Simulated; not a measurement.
# Mn2Ge: the effect of functional

Mn2Ge:

```
Ge Mn
1.0
     0.00000    2.67521    2.67521
     2.67521    0.00000    2.67521
     2.67521    2.67521    0.00000
Ge Mn
1 2
Direct
  0.75000 0.75000 0.75000
  0.25000 0.25000 0.25000
  0.00000 0.00000 0.00000
```

The cell comes from a database or a generator and needn't be the stable form of this composition.

The cell isn't the ideal one: volume scaled by 0.94.

Alike in all runs:

| Quantity | Value |
| --- | --- |
| Program | unnamed code |
| Task | single point |
| Potentials or basis | built-in PAW |
| k mesh | 8 × 8 × 8 |
| Occupations | fermi-dirac, width 0.05 eV |
| Spin | collinear spin, ferromagnetic start |
| Starting moments | [0.0, 4.0, 4.0] μB |

```csv
functional,cutoff,pressure (GPa)
r2SCAN,500 eV (not typed: the program's choice for these potentials),28.4
LDA,420 eV (not typed: the program's choice for these potentials),0.3
PBE,420 eV (not typed: the program's choice for these potentials),?
PBEsol,420 eV (not typed: the program's choice for these potentials),8.7
```

Question: What does the run with functional PBE give?

Answer: Pressure 17.5 GPa.

Caveats: the starting moments weren't kept; the PAW data sets come from PBE, with cores solved anew for the run's functional, which leaves a small shift of forces and pressure (some runs); the magnetic or orbital state may not be the lowest (some runs).

Wall time of the runs with 3 atoms in the input: LDA single point, 11 s; PBEsol single point, 11 s; PBE single point, 13 s; r2SCAN single point, 26 s. They ran on one thread of Intel Xeon at 2.3 GHz. The times give a sense of scale, and aren't a controlled comparison. The hosts were shared, so the times are rough. The program was a development build.
